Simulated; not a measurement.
# C₂H₁₀BNSi: trial inputs and their diagnosis

3 inputs were typed for C₂H₁₀BNSi. Each is run as it stands; the log then has to tell whether the result can be used.

Method: the settings change from run to run; program: unnamed code, Gaussian basis.

## 1. The molecule

The geometry comes from an earlier relaxation with PBE0-D4 in a triple-zeta def2 set; it is a stationary point, not always the lowest conformer.

SMILES `BN([SiH3])CC`, 15 atoms, charge 0, spin multiplicity 1.

Atoms are counted from 1 here; the program's logs count them from 0.

Bond lengths: B1–N2 1.396 Å, B1–H6 1.200 Å, B1–H7 1.197 Å, N2–Si3 1.750 Å, N2–C4 1.467 Å, Si3–H8 1.488 Å, Si3–H9 1.479 Å, Si3–H10 1.488 Å, C4–C5 1.517 Å, C4–H11 1.092 Å, C4–H12 1.097 Å, C5–H13 1.093 Å, C5–H14 1.092 Å, C5–H15 1.092 Å. Angles: N2–B1–H6 119.1°, N2–B1–H7 119.6°, H6–B1–H7 121.3°, B1–N2–Si3 122.5°, B1–N2–C4 121.0°, Si3–N2–C4 116.6°, N2–Si3–H8 109.2°, N2–Si3–H9 109.1°, N2–Si3–H10 110.4°, H8–Si3–H9 110.7°, H8–Si3–H10 107.2°, H9–Si3–H10 110.1°, N2–C4–C5 112.5°, N2–C4–H11 108.2°, N2–C4–H12 109.3°, C5–C4–H11 110.0°, C5–C4–H12 109.9°, H11–C4–H12 106.7° and more.

## 2. Input 1

in.yaml reads:

```yaml
crystal:
  periodic: [false, false, false]
  atoms:
    - {symbol: B, position_ang: [0.982298, 1.435061, 0.007504]}
    - {symbol: N, position_ang: [0.576867, 0.370920, 0.033230]}
    - {symbol: Si, position_ang: [0.860116, -0.622300, 1.583795]}
    - {symbol: C, position_ang: [-0.428990, -0.630712, -0.887375]}
    - {symbol: C, position_ang: [-1.743040, -0.337756, -0.685086]}
    - {symbol: H, position_ang: [0.756960, 2.170760, -1.192376]}
    - {symbol: H, position_ang: [1.242990, 1.964260, 1.044598]}
    - {symbol: H, position_ang: [1.832944, -1.614706, 1.119776]}
    - {symbol: H, position_ang: [1.523795, -0.002249, 2.519588]}
    - {symbol: H, position_ang: [-0.270792, -1.296239, 2.189769]}
    - {symbol: H, position_ang: [0.226091, 0.060836, -1.799076]}
    - {symbol: H, position_ang: [0.127661, -1.294671, -1.090673]}
    - {symbol: H, position_ang: [-2.102455, -0.812872, -1.504836]}
    - {symbol: H, position_ang: [-2.084654, -0.642608, 0.314959]}
    - {symbol: H, position_ang: [-2.188960, 0.902652, -0.897635]}
basis:
  gaussian: {orbitals: cc-pVDZ, point_charges: [{charge: -1.00, position_ang: [4.503, -0.446, -0.438]}]}
magnetization: {spin_polarized: true, initial_magnetization: 2}
hamiltonian: {xc: {name: SPW92}}
relax: {f_tol: 0.0001, max_steps: 2}
```

Started as:

```console
dft run in.yaml --threads 4 --pin off --events-out ev --progress --plain --max-ram 10444MiB
```

Standard output:

```text
Functional definition: SPW92
  name "SPW92"
  cite "Dirac, Proc. Camb. Phil. Soc. 26, 376 (1930) doi:10.1017/S0305004100016108"
  cite "Slater, Phys. Rev. 81, 385 (1951) doi:10.1103/PhysRev.81.385"
  cite "Perdew & Wang, Phys. Rev. B 45, 13244 (1992) doi:10.1103/PhysRevB.45.13244"
  exchange = slater_x
  correlation = pw_c
1530 factors; their error is unknown
mean field evaluation 1: about -12173.4295 eV, gradient 6.5e1 eV
mean field evaluation 2: about -12056.3736 eV, gradient 1.5e2 eV
mean field evaluation 4: about -12188.6884 eV, gradient 3.1e1 eV
mean field evaluation 8: about -12195.3744 eV, gradient 3.2e0 eV
mean field evaluation 16: about -12195.4393 eV, gradient 3.5e-2 eV
mean field evaluation 32: about -12195.4393 eV, gradient 1.5e-5 eV
mean field evaluation 64: about -12195.2661 eV, gradient 1.6e0 eV
mean field evaluation 96: about -12195.3188 eV, gradient 3.6e-1 eV
mean field -12195.43930301 eV, -448.1741280199 hartree, gradient 7.3e-6 eV, S^2 2.002838; 8 other end points of the search recorded, 0 dependent functions left out
the calculation of the forces begins
reference -12195.43934310 eV, -448.1741294934 hartree; 25, 23 occupied and 99, 101 virtual orbitals, 1530 factors
relax step   1: F+E_penalty+E_count = -12195.43930301 eV  Δ(F+E_penalty+E_count) = +0.000e0 eV  max|allowed force component| = 1.800e1 eV/Å  Δτ_max = 0.0000 Å  (262 SCF iters, accepted)
these checks for a lower state are left out or cut short: starts, cluster_reference, orbital_swaps, neighbouring_geometries, increment
1530 factors; their error is unknown
mean field -12200.44183363 eV, -448.3579676293 hartree, gradient 6.4e-6 eV, S^2 2.002034; 0 other end points of the search recorded, 0 dependent functions left out
the calculation of the forces begins
reference -12200.44187237 eV, -448.3579690531 hartree; 25, 23 occupied and 99, 101 virtual orbitals, 1530 factors
relax step   2: F+E_penalty+E_count = -12200.44183363 eV  Δ(F+E_penalty+E_count) = -5.003e0 eV  max|allowed force component| = 5.264e0 eV/Å  Δτ_max = 0.1948 Å  (64 SCF iters, accepted)
Error: geometry relaxation did not converge after 2 steps: max|allowed force component| = 5.26e0 eV/Å (threshold 1.0e-4). Raise `relax.max_steps` over both its present limit and 2, loosen `relax.f_tol`, or start from a geometry closer to equilibrium. Where this run's directory can be resumed (`checkpoint.write`), a resume goes on for up to `relax.max_steps` more
```

Run time: 11 s. Hardware: 4 threads of Arm Neoverse N1, shared host; peak memory 0.38 GiB.

What is wrong: It stopped unconverged. The relaxation is allowed too few steps for its threshold. The start was also shaken off the relaxed geometry, so there is far to go. It also asks for charge 0 and multiplicity 3, another species or state than the molecule above. Its coordinates are also moved off the relaxed structure. To mend it, raise relax.max_steps, and remove the point charge, and set charge and spin to those of the species named.

## 3. Input 2

in.yaml reads:

```yaml
crystal:
  periodic: [false, false, false]
  atoms:
    - {symbol: B, position_ang: [0.587114, 0.967033, -0.028979]}
    - {symbol: N, position_ang: [0.395785, 0.199303, 0.062388]}
    - {symbol: Si, position_ang: [0.548702, -0.470153, 1.058339]}
    - {symbol: C, position_ang: [-0.124731, -0.268172, -0.689005]}
    - {symbol: C, position_ang: [-1.176245, -0.161020, -0.485488]}
    - {symbol: H, position_ang: [0.519237, 1.319319, -0.742864]}
    - {symbol: H, position_ang: [1.094313, 1.498055, 0.601889]}
    - {symbol: H, position_ang: [1.053564, -1.102090, 0.787335]}
    - {symbol: H, position_ang: [1.131186, 0.103819, 1.501949]}
    - {symbol: H, position_ang: [-0.240295, -0.847493, 1.467840]}
    - {symbol: H, position_ang: [0.073169, 0.043268, -1.161485]}
    - {symbol: H, position_ang: [0.068307, -1.007603, -0.717015]}
    - {symbol: H, position_ang: [-1.321080, -0.552065, -0.969666]}
    - {symbol: H, position_ang: [-1.403191, -0.491967, 0.097414]}
    - {symbol: H, position_ang: [-1.389392, 0.468250, -0.576219]}
basis:
  gaussian: {orbitals: "6-31G*"}
magnetization: {spin_polarized: true, initial_magnetization: 0}
hamiltonian: {xc: {name: PBE0-DH}}
scf: {lower_state_search: off}
output: {forces: true}
```

Launched as before.

Standard output, shortened:

```text
Functional definition: PBE0-DH
  name "PBE0-DH"
  cite "Brémond & Adamo, J. Chem. Phys. 135, 024106 (2011) doi:10.1063/1.3604569"
  cite "Perdew, Burke & Ernzerhof, Phys. Rev. Lett. 77, 3865 (1996) doi:10.1103/PhysRevLett.77.3865"
[...]
1043 factors; integrals over basis functions are off by at most 4.0e-4 eV
[...]
mean field -12137.96229433 eV, -446.0618869104 hartree, gradient 8.9e-6 eV, S^2 0.000000; 0 other end points of the search recorded, 0 dependent functions left out
9 core orbitals not correlated: weight in the atoms' cores, before any rotation towards them, 0.999 or more for the frozen orbitals, at most 0.000 for the correlated occupied ones
reference -12137.96231097 eV, -446.0618875219 hartree; 15, 15 occupied and 75, 75 virtual orbitals, 1043 factors
second order -18.89079548 eV of doubles, -0.00000000 eV of singles
[...]
Atom 6 at     1.094313     1.498055     0.601889 Å, force     4.888470     7.089276     6.502287 eV/Å
Atom 7 at     1.053564    -1.102090     0.787335 Å, force    34.459555   -44.634969   -17.573430 eV/Å
Atom 8 at     1.131186     0.103819     1.501949 Å, force    25.471058    23.535497    23.363224 eV/Å
Atom 9 at    -0.240295    -0.847493     1.467840 Å, force   -28.566149   -13.561791    15.455836 eV/Å
Atom 10 at     0.073169     0.043268    -1.161485 Å, force    26.342577    41.384314   -73.276408 eV/Å
Atom 11 at     0.068307    -1.007603    -0.717015 Å, force     7.585042   -30.482143    -3.554539 eV/Å
Atom 12 at    -1.321080    -0.552065    -0.969666 Å, force   -21.701841   -40.413615   -51.407699 eV/Å
Atom 13 at    -1.403191    -0.491967     0.097414 Å, force   -14.881214   -19.457027    36.465539 eV/Å
Atom 14 at    -1.389392     0.468250    -0.576219 Å, force   -18.944053    52.518595    -7.029138 eV/Å
Dipole moment:    -0.352692    -0.436690    -0.128360 e Å
Checks for a lower state left out: starts, cluster_reference, orbital_swaps, neighbouring_geometries, increment
```

It took 11 s on 4 threads of Arm Neoverse N1, shared host; peak memory 0.37 GiB.

Diagnosis: It ended without an error, which proves nothing about the input. The geometry is squeezed well below its size. The shortest distance is 0.60 Å (C4–H11), against 1.09 Å in the relaxed molecule. Its energy is no property of the relaxed molecule. Fix: use the relaxed coordinates.

## 4. Input 3

in.yaml reads:

```yaml
crystal:
  periodic: [false, false, false]
  atoms:
    - {symbol: B, position_ang: [0.978524, 1.611722, -0.041399]}
    - {symbol: N, position_ang: [0.565407, 0.284719, 0.089125]}
    - {symbol: Si, position_ang: [0.914503, -0.671648, 1.511912]}
    - {symbol: C, position_ang: [-0.178188, -0.383103, -0.984293]}
    - {symbol: C, position_ang: [-1.680350, -0.268367, -0.809146]}
    - {symbol: H, position_ang: [0.741767, 2.198866, -1.061234]}
    - {symbol: H, position_ang: [1.563305, 2.140079, 0.859841]}
    - {symbol: H, position_ang: [1.755940, -1.836817, 1.124765]}
    - {symbol: H, position_ang: [1.615980, 0.173031, 2.503249]}
    - {symbol: H, position_ang: [-0.343278, -1.210704, 2.096914]}
    - {symbol: H, position_ang: [0.121949, 0.061811, -1.935809]}
    - {symbol: H, position_ang: [0.113845, -1.439433, -1.024308]}
    - {symbol: H, position_ang: [-2.201799, -0.788664, -1.616110]}
    - {symbol: H, position_ang: [-2.004559, -0.702810, 0.139163]}
    - {symbol: H, position_ang: [-1.984845, 0.780417, -0.823171]}
basis:
  gaussian: {orbitals: def2-mTZVP, fitting: {mean_field: def2-universal-jkfit}}
total_charge: 4
hamiltonian: {xc: {name: revPBE0}, dispersion: d3bj}
output: {forces: true}
```

Same command.

Standard output, shortened:

```text
Functional definition: revPBE0
  name "revPBE0"
  cite "Zhang & Yang, Phys. Rev. Lett. 80, 890 (1998) doi:10.1103/PhysRevLett.80.890"
  cite "Adamo & Barone, J. Chem. Phys. 110, 6158 (1999) doi:10.1063/1.478522"
  cite "Perdew, Burke & Ernzerhof, Phys. Rev. Lett. 77, 3865 (1996) doi:10.1103/PhysRevLett.77.3865"
[...]
610 factors; integrals over basis functions are off by at most 5.9e-1 eV
[...]
mean field -12203.18442660 eV, -448.4587560621 hartree, gradient 3.9e-5 eV, S^2 0.000000; 4 other end points of the search recorded, 0 dependent functions left out
[...]
reference -12203.18447222 eV, -448.4587577386 hartree; 22, 22 occupied and 106, 106 virtual orbitals, 610 factors
Total energy: -12203.90562720 eV, -448.4852596952 hartree
Atom 0 at     0.978524     1.611722    -0.041399 Å, force    -0.104709     0.283824    -0.696535 eV/Å
[...]
Atom 5 at     0.741767     2.198866    -1.061234 Å, force     0.536653     2.014363    -1.416228 eV/Å
Atom 6 at     1.563305     2.140079     0.859841 Å, force     1.059651     2.073430     1.490192 eV/Å
Atom 7 at     1.755940    -1.836817     1.124765 Å, force     1.219653    -1.756634    -0.741611 eV/Å
Atom 8 at     1.615980     0.173031     2.503249 Å, force     0.992084     1.184589     1.354618 eV/Å
Atom 9 at    -0.343278    -1.210704     2.096914 Å, force    -1.992667    -0.682011     0.700486 eV/Å
Atom 10 at     0.121949     0.061811    -1.935809 Å, force    -0.038448     0.501343    -1.837599 eV/Å
Atom 11 at     0.113845    -1.439433    -1.024308 Å, force     0.366481    -1.693017    -0.248935 eV/Å
Atom 12 at    -2.201799    -0.788664    -1.616110 Å, force    -0.186236     0.240264    -1.682788 eV/Å
Atom 13 at    -2.004559    -0.702810     0.139163 Å, force     0.032640     0.355385     1.573684 eV/Å
Atom 14 at    -1.984845     0.780417    -0.823171 Å, force    -1.736551     1.663120    -0.142345 eV/Å
Dipole moment:     0.132794     0.315372     0.074338 e Å
```

It took 5 s on 4 threads of Arm Neoverse N1, shared host.

Diagnosis: The run converged, but a converged run isn't a right one. The charge is far from anything that the molecule holds. It asks for charge +4; the species has 0. Its energy belongs to another ion. Cure: type the charge that the molecule really has.

## 5. How the tries ended

```csv
input,level,ended,cause,time
1,SPW92/cc-pVDZ,not converged,the relaxation is allowed too few steps for its threshold,11 s
2,PBE0-DH/6-31G*,converged,the geometry is squeezed well below its size,11 s
3,revPBE0/def2-mTZVP,converged,the charge is far from anything that the molecule holds,5 s
```

**Reading.** 1 not converged, 2 converged. The dangerous case is the input that converges on a wrong geometry, charge, spin, basis or grid: often only a look at the input shows it.
